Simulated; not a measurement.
# ErC4: one candidate of a structure search, part 2 of 2

Where does this trial cell of ErC4 go when cell and atoms are let free?

DFT PBE, scalar-relativistic, plane waves, PAW; 4f electrons in the core of a trivalent norm-conserving potential.

### Step 4. Final relaxation

The end of the coarse run is made exact in the group found at a tolerance of 0.06 Å and reduced to its primitive cell.

input.yaml reads:

```yaml
crystal:
  lattice:
    - [-2.6484677571, 2.6484677571, 2.6484677571]
    - [2.6484677571, -2.6484677571, 2.6484677571]
    - [2.6484677571, 2.6484677571, -2.6484677571]
  atoms:
    - { symbol: Er, position: [0.0, 0.0, 0.0] }
    - { symbol: C, position: [0.0, 0.5, 0.0] }
    - { symbol: C, position: [0.5, 0.5, 0.5] }
    - { symbol: C, position: [0.0, 0.0, 0.5] }
    - { symbol: C, position: [0.5, 0.0, 0.0] }
basis:
  ecutwfc: 770
kpoints:
  mp_grid: { grid: [10, 10, 10] }
hamiltonian:
  xc: pbe
  pseudopotentials:
    kind: paw
    paw: { Er: "pseudopotentials/pbe/nc/lanthanide_3plus/Er.nc.paw" }
scf:
  occupations: { method: gaussian, width: 0.1 }
output:
  forces: true
  stress: true
  eigenvalues: true
  write_density: true
  write_potential: true
  elf: true
  volumetric_format: npy
relax:
  adjacent_minimum: "off"
  f_tol: 0.01
  max_steps: 80
  cell: { stress_tol: 0.05 }
```

Run with:

```bash
> dft run input.yaml --threads 1 --pin off --max-ram 2560MiB --backend cpu --events-out ev --progress --plain --runs-dir out
```

The program printed:

```text
Warning: RAYON_NUM_THREADS=1 ignored (pool sized by the plan → 1); use --threads N
Er: read from a norm-conserving record beside PAW files; such a site has no one-centre terms, and under a hybrid no exact exchange with its core (scaled_semilocal), whatever hamiltonian.pseudopotentials.frozen_core_exchange says
Engine: dft, x86_64-unknown-linux-gnu
Pseudopotentials: kind: paw
Pseudopotential: Er, nc, valence charge 11, recommended cutoff 761.918815 eV (normal), <dir>
Pseudopotential: C, paw, valence charge 4, recommended cutoff 420 eV (normal), C.paw
Functional definition: PBE
  parameter kappa = 0.804
  parameter beta = 0.06672455060314922
  exchange = pbe_x(kappa = kappa, mu = beta*pi^2/3)
  correlation = pbe_c(beta = beta)
Crystal: 5 atoms, lattice volume = 74.309 Å³
Basis set: ecut = 770 eV, 3559 PW (Γ), exchange–correlation on 90×90×90 points (8 copies of the dense FFT grid, shifted against one another)
Bands: 19, of which v1, the nominal top of the filled ones, is band 14 counted from 1 (13 counted from 0)
Symmetry: 48 space group operations
Space group: Im-3m (ITA 229), of the structure as read, at distance tolerance 4.2e-5 Å
k-points: 47 of 1000
Non-local potential: Er, projectors of the file, l = 0: 2, l = 1: 2, l = 2: 2, l = 3: 1
Non-local potential: C, projectors of the file, l = 0: 2, l = 1: 2, l = 2: 1
PAW form: soft (Blöchl's): semilocal exchange-correlation on the pseudo side does not see the compensation charge
PAW one-centre angular grid: C, 110 points (default); XC on 64 Gauss nodes
Initial density: superposition of atomic densities (chi_scale 0.1, normalization cell, long waves kept (reshape's long-wave potential 0.00 eV rms))
Initial wavefunctions: pseudopotential atomic-orbital guess
Functional: x = pbe(κ = 0.804, μ = 0.2195149727645171), c = pbe(β = 0.06672455060314922)
SCF iter   1: F=—  HF=-2217.574060 eV  |F-HF|=—  |Δ(HF+E_count)|=         —  Δρ=7.52e-2  dr2=6.45e0  ethr=3.10e-3  ⟨swp⟩=5.3  Hψ=4116  notcnv=0
preconditioner: auto → Kerker (q_TF=auto, 2.305 Å⁻¹)  [metal: Δε(μ)=0.027 eV  Ē_g=6.487 eV  σ=0.100 eV  W_gap=0.15  n_scr=12 (ndim 8)  ℏωp=18.8 eV  f_vac=0.000  D(μ)=2.04/eV (n_scr^D=12)]
SCF iter   2: F=—  HF=-2216.137566 eV  |F-HF|=—  |Δ(HF+E_count)|=    1.44e0  Δρ=3.52e-2  dr2=1.70e0  ethr=3.10e-3  ⟨swp⟩=2.3  Hψ=1945  notcnv=0  defer=39
SCF iter   3: F=—  HF=-2215.592606 eV  |F-HF|=—  |Δ(HF+E_count)|=   5.45e-1  Δρ=7.53e-3  dr2=8.67e-2  ethr=3.10e-3  ⟨swp⟩=2.1  Hψ=1553  notcnv=0  defer=39
SCF iter   4: F=—  HF=-2215.583402 eV  |F-HF|=—  |Δ(HF+E_count)|=   9.20e-3  Δρ=2.93e-3  dr2=5.82e-3  ethr=3.21e-4  ⟨swp⟩=2.3  Hψ=1864  notcnv=0  defer=35
SCF iter   5: F=—  HF=-2215.587800 eV  |F-HF|=—  |Δ(HF+E_count)|=   4.40e-3  Δρ=6.30e-4  dr2=2.41e-4  ethr=2.16e-5  ⟨swp⟩=2.4  Hψ=1386  notcnv=0  defer=35
SCF iter   6: F=—  HF=-2215.588363 eV  |F-HF|=—  |Δ(HF+E_count)|=   5.63e-4  Δρ=1.28e-4  dr2=1.25e-5  ethr=8.94e-7  ⟨swp⟩=2.0  Hψ=1297  notcnv=0  defer=35
SCF iter   7: F=—  HF=-2215.588456 eV  |F-HF|=—  |Δ(HF+E_count)|=   9.30e-5  Δρ=1.92e-5  dr2=1.55e-7  ethr=4.64e-8  ⟨swp⟩=2.0  Hψ=1326  notcnv=0  defer=35
SCF iter   8: F=-2215.588457 eV  HF=-2215.588457 eV  |F-HF|=1.15e-8  |Δ(HF+E_count)|=   9.08e-7  Δρ=4.16e-6  dr2=1.02e-8  ethr=3.70e-10  ⟨swp⟩=13.1  Hψ=6757  notcnv=0
SCF 1 converged in 8 iterations: F = -2215.588457 eV  dr2 = 1.02e-8
relax step   1: F+E_penalty+E_count = -2215.58845670 eV  Δ(F+E_penalty+E_count) = +0.000e0 eV  max|allowed force component| = 1.716e-30 eV/Å  Δτ_max = 0.0000 Å  P = -1.303 GPa  Ω = 74.309 Å³  (8 SCF iters, dr2 threshold 1.00e-7 eV, accepted)
Crystal: 5 atoms, lattice volume = 73.085 Å³
Initial density: handed on by an earlier stage of this run
Initial wavefunctions: those handed on with the density
iter 1 solved again at ethr=9.83e-6 eV; its pass at ethr=3.10e-3 eV (dr2=2.65e-3 eV) is discarded
SCF iter   1: F=—  HF=-2215.594021 eV  |F-HF|=—  |Δ(HF+E_count)|=         —  Δρ=1.07e-3  dr2=2.14e-3  ethr=9.83e-6  ⟨swp⟩=2.2  Hψ=5870  notcnv=0
preconditioner: auto → Kerker (q_TF=auto, 2.311 Å⁻¹)  [metal: Δε(μ)=0.079 eV  Ē_g=6.284 eV  σ=0.100 eV  W_gap=0.42  n_scr=12 (ndim 8)  ℏωp=18.9 eV  f_vac=0.000  D(μ)=1.33/eV (n_scr^D=12)]
SCF iter   2: F=—  HF=-2215.593569 eV  |F-HF|=—  |Δ(HF+E_count)|=   4.53e-4  Δρ=6.43e-4  dr2=8.13e-4  ethr=7.92e-6  ⟨swp⟩=1.0  Hψ=893  notcnv=0
SCF iter   3: F=—  HF=-2215.593311 eV  |F-HF|=—  |Δ(HF+E_count)|=   2.58e-4  Δρ=2.11e-4  dr2=3.88e-5  ethr=3.01e-6  ⟨swp⟩=2.7  Hψ=1448  notcnv=0
SCF iter   4: F=—  HF=-2215.593378 eV  |F-HF|=—  |Δ(HF+E_count)|=   6.74e-5  Δρ=5.06e-5  dr2=1.96e-6  ethr=1.44e-7  ⟨swp⟩=2.5  Hψ=1431  notcnv=0
iter 5 did not close the SCF: its close was put off for the readings that it lacked (scf_convergence_deferred on its scf_iter line)
SCF iter   5: F=-2215.593382 eV  HF=-2215.593381 eV  |F-HF|=3.60e-7  |Δ(HF+E_count)|=   2.92e-6  Δρ=1.53e-5  dr2=1.49e-7  ethr=7.26e-9  ⟨swp⟩=2.0  Hψ=1338  notcnv=0
SCF iter   6: F=-2215.593382 eV  HF=-2215.593382 eV  |F-HF|=2.49e-9  |Δ(HF+E_count)|=   4.34e-7  Δρ=2.48e-6  dr2=4.49e-9  ethr=5.52e-10  ⟨swp⟩=6.3  Hψ=5699  notcnv=0
SCF 2 converged in 6 iterations: F = -2215.593382 eV  dr2 = 4.49e-9
relax step   2: F+E_penalty+E_count = -2215.59338166 eV  Δ(F+E_penalty+E_count) = -4.925e-3 eV  max|allowed force component| = 1.223e-30 eV/Å  Δτ_max = 0.0000 Å  P = +0.041 GPa  Ω = 73.085 Å³  energy of the carried Pulay correction = +3.787e-5 eV  (6 SCF iters, dr2 threshold 5.00e-7 eV, accepted)
Initial wavefunctions: pseudopotential atomic-orbital guess (no wavefunctions were taken with the density)
iter 1 solved again at ethr=1.79e-7 eV; its pass at ethr=3.10e-3 eV (dr2=4.83e-5 eV) is discarded
SCF iter   1: F=—  HF=-2215.593301 eV  |F-HF|=—  |Δ(HF+E_count)|=         —  Δρ=8.12e-6  dr2=7.23e-9  ethr=1.79e-7  ⟨swp⟩=3.0  Hψ=6557  notcnv=0
eigensolver tolerance schedule: the retry pair's looser diagonalisation over-reported the residual by 6680.56 of it (diagonalisation noise at 0.63 of the residual, at the tolerance the schedule requests for it); recorded, not acted on — ethr = c·dr2/N_el stays at c = 1.0e-1
preconditioner: auto → Kerker (q_TF=auto, 2.311 Å⁻¹)  [metal: Δε(μ)=0.068 eV  Ē_g=6.282 eV  σ=0.100 eV  W_gap=0.37  n_scr=12 (ndim 8)  ℏωp=18.9 eV  f_vac=0.000  D(μ)=1.34/eV (n_scr^D=12)]
SCF iter   2: F=—  HF=-2215.593348 eV  |F-HF|=—  |Δ(HF+E_count)|=   4.72e-5  Δρ=4.25e-6  dr2=1.96e-9  ethr=2.68e-11  ⟨swp⟩=3.0  Hψ=1966  notcnv=0
SCF iter   3: F=—  HF=-2215.593348 eV  |F-HF|=—  |Δ(HF+E_count)|=   7.38e-9  Δρ=6.71e-7  dr2=2.00e-10  ethr=7.27e-12  ⟨swp⟩=2.0  Hψ=1501  notcnv=0
iter 4 did not close the SCF: its close was put off for the readings that it lacked (scf_convergence_deferred on its scf_iter line)
SCF iter   4: F=-2215.593348 eV  HF=-2215.593348 eV  |F-HF|=7.09e-11  |Δ(HF+E_count)|=  5.70e-10  Δρ=2.08e-7  dr2=3.19e-11  ethr=1.00e-12  ⟨swp⟩=2.0  Hψ=1339  notcnv=0
iter 5 did not close the SCF: its close was put off for the readings that it lacked (scf_convergence_deferred on its scf_iter line)
SCF iter   5: F=-2215.593348 eV  HF=-2215.593348 eV  |F-HF|=9.09e-13  |Δ(HF+E_count)|=  8.41e-11  Δρ=4.88e-8  dr2=9.70e-13  ethr=1.00e-12  ⟨swp⟩=2.0  Hψ=1056  notcnv=0
SCF iter   6: F=-2215.593348 eV  HF=-2215.593348 eV  |F-HF|=0.00e0  |Δ(HF+E_count)|=  9.09e-13  Δρ=1.21e-8  dr2=6.24e-14  ethr=1.00e-12  ⟨swp⟩=4.0  Hψ=3541  notcnv=0
SCF 3 converged in 6 iterations: F = -2215.593348 eV  dr2 = 6.24e-14
relax step   3: F+E_penalty+E_count = -2215.59334835 eV  Δ(F+E_penalty+E_count) = +3.331e-5 eV  max|allowed force component| = 1.249e-30 eV/Å  Δτ_max = 0.0000 Å  P = +0.040 GPa  Ω = 73.085 Å³  stress off target by 4.02e-2 GPa  SCF on the basis re-selected at this cell (its energy is not comparable with the rows above)  (6 SCF iters)
basis re-selected at this cell: Δ(F+E_penalty+E_count) = +3.331e-5 eV, ΔP = -0.001 GPa vs the last step (what re-selecting the basis moved, of the pressure what is left beyond the Pulay correction that the steps carried, after the strain that the cell walked since its last selection, with what the two solves' SCF thresholds leave and, on support functions, any second-order correction that the steps lacked; it is no measure of the basis error at this ecutwfc). This SCF's stress stands 4.02e-2 GPa from its target on what of the cell is left free (relax.cell.stress_tol is 5.00e-2 GPa) and its largest allowed force component is 1.25e-30 eV/Å (relax.f_tol is 1.00e-2 eV/Å): within both
SCF converged after 6 iterations
Free energy (F): -2215.593348 eV
Harris-Foulkes:  -2215.593348 eV  (|F-HF|=0.00e0)
Internal energy: -2215.586667 eV  (E = F + TS)
E sigma→0 (E₀):  -2215.590008 eV
Entropy (-TS):   -0.006681 eV (-1.336 meV/atom)
Fermi energy:    5.576195 eV
--- Per-component energies (eV) ---
  E_band       = -160.965739
  E_kinetic    = 616.554693
  E_local      = -1091.752453  (includes V_loc(G=0)·N_el)
  E_nonlocal   = 108.134037
  E_hartree    = 327.184742
  E_xc         = -494.672244
  E_vxc        = -430.622751  (∫ρ·V_xc dr)
  E_paw        = -389.881506  (= ΣΔE_a)
  E_vpaw       = -17.648746  (= ΣTr[D̂ρ^β])
  E_aug_tail   = 0.000001  (compensation charges beyond the density's cutoff)
  E_ewald      = -1291.153936
  E_smearing   = -0.006681  (= −TS)
  E_closure    = 0.000000  (closes the sum)
  Σ components = -2215.593348   (vs F -2215.593348, Δ=0.00e0)
--- Forces (eV/Å), atoms counted from 1 ---
  atom   1  Er     0.00000000    -0.00000000    -0.00000000
  atom   2  C      0.00000000    -0.00000000    -0.00000000
  atom   3  C      0.00000000    -0.00000000     0.00000000
  atom   4  C      0.00000000     0.00000000     0.00000000
  atom   5  C      0.00000000    -0.00000000    -0.00000000
  max |Σ_I F_I| component: 9.20e-30 eV/Å
--- Stress (GPa, compression-positive) ---
        0.040171      -0.000000       0.000000
       -0.000000       0.040171       0.000000
        0.000000       0.000000       0.040171
  P = ⅓ Tr σ = 0.0402 GPa (0.402 kbar)
--- Band table (eV; the first three rows and the last of 47) ---
  k-point 0: bands = ["-41.7848", "-16.1646", "-16.1646", "-16.1646", "-5.8603", "-2.4201", "-2.4201", "-2.4201", "3.8618", "3.8618", "3.8618", "4.8995", "4.8995", "4.8995", "8.3764", "8.3764", "8.3764", "8.5665", "9.6878"]
  k-point 1: bands = ["-41.7847", "-16.1754", "-16.1686", "-16.1640", "-5.7565", "-2.4629", "-2.4597", "-2.3439", "3.8324", "3.8665", "4.0275", "4.6781", "4.8611", "4.8956", "8.0706", "8.0848", "8.2387", "8.4376", "9.7483"]
  k-point 2: bands = ["-41.7845", "-16.2033", "-16.1792", "-16.1624", "-5.4627", "-2.5797", "-2.5693", "-2.1318", "3.7122", "3.8845", "4.2143", "4.4961", "4.7087", "4.8919", "7.4244", "7.4998", "7.6938", "8.4566", "9.3325"]
  k-point 46: bands = ["-41.7836", "-16.2541", "-16.2541", "-16.2541", "-2.7254", "-2.7254", "-2.7254", "0.0618", "1.5058", "1.5058", "1.8576", "3.1004", "3.1004", "3.1004", "8.0182", "8.0182", "8.0182", "9.2406", "9.2406"]
--- Relaxed structure (2 steps of the walk, 2 accepted, 1 SCFs on fresh bases) ---
  F+E_penalty+E_count = -2215.59334835 eV   max|allowed force component| = 1.249e-30 eV/Å   (the final SCF, on the basis selected at the relaxed cell)
  cell:  # Å, volume = 73.0854 Å³
    - [-2.6338452598331057, 2.6338452598331057, 2.6338452598331057]
    - [2.6338452598331057, -2.6338452598331057, 2.6338452598331057]
    - [2.6338452598331057, 2.6338452598331057, -2.6338452598331057]
  atoms:
    - { symbol: Er, position: [3.8821153203127565e-37, 1.5528461281251023e-36, 1.600188997885014e-36] }
    - { symbol: C, position: [0.0, 0.5, 0.0] }
    - { symbol: C, position: [0.5, 0.5, 0.5] }
    - { symbol: C, position: [0.0, 0.0, 0.5] }
    - { symbol: C, position: [0.5, 0.0, 0.0] }
```

Wall time 69 s (1 thread of Intel Xeon at 2.50GHz (Skylake/Cascade Lake), shared host); peak memory 0.48 GiB.

Step by step:

| step | E - E(step 1) (eV/cell) | largest force component (eV/Å) | pressure (GPa) | volume (Å³) |
| --- | --- | --- | --- | --- |
| 1 | 0.0000 | 0.0000 | -1.30 | 74.31 |
| 2 | -0.0049 | 0.0000 | 0.04 | 73.09 |
| 3 | -0.0049 | 0.0000 | 0.04 | 73.09 |

Step 1 is the start. Step 3 repeats the geometry before it on a plane-wave basis chosen anew for that cell, so its energy need not be comparable with the rows above.

Lengths and angles in the start's conventional setting:

|  | before | after | change |
| --- | --- | --- | --- |
| a (Å) | 5.297 | 5.268 | -0.6 % |
| b (Å) | 5.297 | 5.268 | -0.6 % |
| c (Å) | 5.297 | 5.268 | -0.6 % |
| volume (Å³/atom) | 14.86 | 14.62 | -1.6 % |
| shortest distance (Å) | 2.294 | 2.281 | -0.6 % |
| space group (0.01 Å) | Im-3m | Im-3m | same |

The run keeps the 48 symmetry operations of the start, so it could not have lowered the symmetry.

Axes a, b and c in the maps are those of this run's conventional cell (a, b, c = 5.268, 5.268, 5.268 Å).

Density in a lattice plane of the grid's cell (edges 5.27 and 5.27 Å, at 0.250 of the third edge), which holds C.

Ten even steps from ' ' (0.04 e/Å³) to '@' (1.56 e/Å³):
```
      ..........                  ..........    
    ....::------::..          ..::------::....  
  ....--++####**==::..      ..::==**####++--....
....::==%%@@@@%%**==::..  ..::==**%%@@@@%%==::..
....::++%%@@@@@@%%++::......::++%%@@@@@@%%++::..
  ..::==**%%@@@@%%==::......::==%%@@@@%%**==::..
    ..::==**####++--....  ....--++####**==::..  
      ..::------::....      ....::------::..    
          ..........          ..........        
            ......              ......          
          ..........          ..........        
      ..::------::....      ....::------::..    
    ..::==**####++--....  ....--++####**==::..  
  ..::==**%%@@@@%%==::......::==%%@@@@%%**==::..
....::++%%@@@@@@%%++::......::++%%@@@@@@%%++::..
....::==%%@@@@%%**==::..  ..::==**%%@@@@%%==::..
  ....--++####**==::..      ..::==**####++--....
    ....::------::..          ..::------::....  
      ..........                  ..........    
        ......                      ......      
```
Columns run along the first of these edges and rows up along the second, over one cell in 24 and 20 even steps from the bottom left corner. Atoms in the plane (fractional): C at (0.75, 0.75), C at (0.25, 0.25), C at (0.25, 0.75), C at (0.75, 0.25).

ELF in the same plane.

Ten even steps from '0' (0.03) to '9' (0.86):
```
001246664310001346664210
013689987631113678998631
136999988863236888999963
358997558985358985579985
358974147985358974147985
358985579985358997558985
236888999963136999988863
113678998631013689987631
001346664210001246664310
000123332100000123332100
001346664210001246664310
113678998631013689987631
236888999963136999988863
358985579985358997558985
358974147985358974147985
358997558985358985579985
136999988863236888999963
013689987631113678998631
001246664310001346664210
000123332100000123332100
```
Columns run along the first of these edges and rows up along the second, over one cell in 24 and 20 even steps from the bottom left corner. Atoms in the plane (fractional): C at (0.75, 0.75), C at (0.25, 0.25), C at (0.25, 0.75), C at (0.75, 0.25).

Both are smooth fields of the valence electrons: close to the nuclei they are not physical.

Maxima of ELF outside the ion cores: 0.90 in the shell around C, 0.7 Å from C.

### Step 5. Changing settings: ecutrho_ratio 6, preconditioner ldos

input.yaml reads:

```yaml
crystal:
  lattice:
    - [-2.6338452598, 2.6338452598, 2.6338452598]
    - [2.6338452598, -2.6338452598, 2.6338452598]
    - [2.6338452598, 2.6338452598, -2.6338452598]
  atoms:
    - { symbol: Er, position: [0.0, 0.0, 0.0] }
    - { symbol: C, position: [0.0, 0.5, 0.0] }
    - { symbol: C, position: [0.5, 0.5, 0.5] }
    - { symbol: C, position: [0.0, 0.0, 0.5] }
    - { symbol: C, position: [0.5, 0.0, 0.0] }
basis:
  ecutwfc: 770
  ecutrho_ratio: 6
kpoints:
  mp_grid: { grid: [10, 10, 10] }
hamiltonian:
  xc: pbe
  pseudopotentials:
    kind: paw
    paw: { Er: "pseudopotentials/pbe/nc/lanthanide_3plus/Er.nc.paw" }
scf:
  occupations: { method: gaussian, width: 0.1 }
  mixing: { preconditioner: ldos }
output:
  forces: true
  eigenvalues: true
  stress: true
```

Run with:

```bash
> dft run input.yaml --threads 1 --pin off --max-ram 2560MiB --backend cpu --events-out ev --progress --plain --runs-dir out
```

The program printed (excerpt; [...] marks lines left out):

```text
Warning: RAYON_NUM_THREADS=1 ignored (pool sized by the plan → 1); use --threads N
Er: read from a norm-conserving record beside PAW files; such a site has no one-centre terms, and under a hybrid no exact exchange with its core (scaled_semilocal), whatever hamiltonian.pseudopotentials.frozen_core_exchange says
[...]
[... 4 set-up lines as earlier in the session ...]
[...]
Crystal: 5 atoms, lattice volume = 73.085 Å³
Basis set: ecut = 770 eV, 3559 PW (Γ), exchange–correlation on 108×108×108 points (8 copies of the dense FFT grid, shifted against one another)
Bands: 19, of which v1, the nominal top of the filled ones, is band 14 counted from 1 (13 counted from 0)
[... 1 set-up line as earlier in the session ...]
[...]
SCF converged after 7 iterations
Free energy (F): -2215.593354 eV
[...]
E sigma→0 (E₀):  -2215.590014 eV
Entropy (-TS):   -0.006681 eV (-1.336 meV/atom)
Fermi energy:    5.576179 eV
[...]
--- Forces (eV/Å), atoms counted from 1 ---
  atom   1  Er     0.00000000    -0.00000000     0.00000000
  atom   2  C      0.00000000    -0.00000000     0.00000000
  atom   3  C      0.00000000    -0.00000000     0.00000000
  atom   4  C      0.00000000    -0.00000000     0.00000000
  atom   5  C      0.00000000    -0.00000000    -0.00000000
[...]
--- Stress (GPa, compression-positive) ---
        0.040162      -0.000000      -0.000000
       -0.000000       0.040162       0.000000
        0.000000       0.000000       0.040162
  P = ⅓ Tr σ = 0.0402 GPa (0.402 kbar)
--- Band table (eV; the first three rows and the last of 47) ---
  k-point 0: bands = ["-41.7848", "-16.1646", "-16.1646", "-16.1646", "-5.8603", "-2.4202", "-2.4202", "-2.4202", "3.8618", "3.8618", "3.8618", "4.8995", "4.8995", "4.8995", "8.3763", "8.3763", "8.3763", "8.5665", "9.6878"]
[...]
```

Run time: 17 s. Hardware: 1 thread of Intel Xeon at 2.50GHz (Skylake/Cascade Lake), shared host; peak memory 0.5 GiB.

| run | ending | energy change | pressure (GPa) | gap (eV) | force (eV/Å) | cycles | time |
| --- | --- | --- | --- | --- | --- | --- | --- |
| step 4 | converged | 0 | 0.0 | 0.00 | 0.00 | - | 69 s |
| variant | converged | 0.0 meV/atom | 0.0 | 0.00 | 0.00 | 7 | 17 s |

Changing the numerical grids and mixing leaves the energy as it was (0.0 meV/atom).

### Step 6. Outcome

What follows sums up all 2 parts. Changes of volume or cell count from the first structure of part 1.

```
                              quantity                                                                      value
symmetry at the end (tolerance 0.05 Å)                                                space group Im-3m (No. 229)
                     conventional cell  a = 5.268 Å, b = 5.268 Å, c = 5.268 Å, α = 90.00°, β = 90.00°, γ = 90.00°
                                volume                                                              14.62 Å³/atom
              energy over the elements                                                              +3.32 eV/atom
                       gap on the mesh                                                               none (metal)
```

The symmetry goes from space group I-43m (No. 217) to space group Im-3m (No. 229), and the volume per atom shrinks by 19.5 % from the first guess. With a positive formation energy it can't be a ground state. No finished test with a distortion of lower symmetry is shown, so the end may be a saddle point. The runs treat Er without spin-orbit coupling. The lanthanide's 4f electrons sit in the core of its potential, so it is trivalent by construction and shows no f bands or moments.

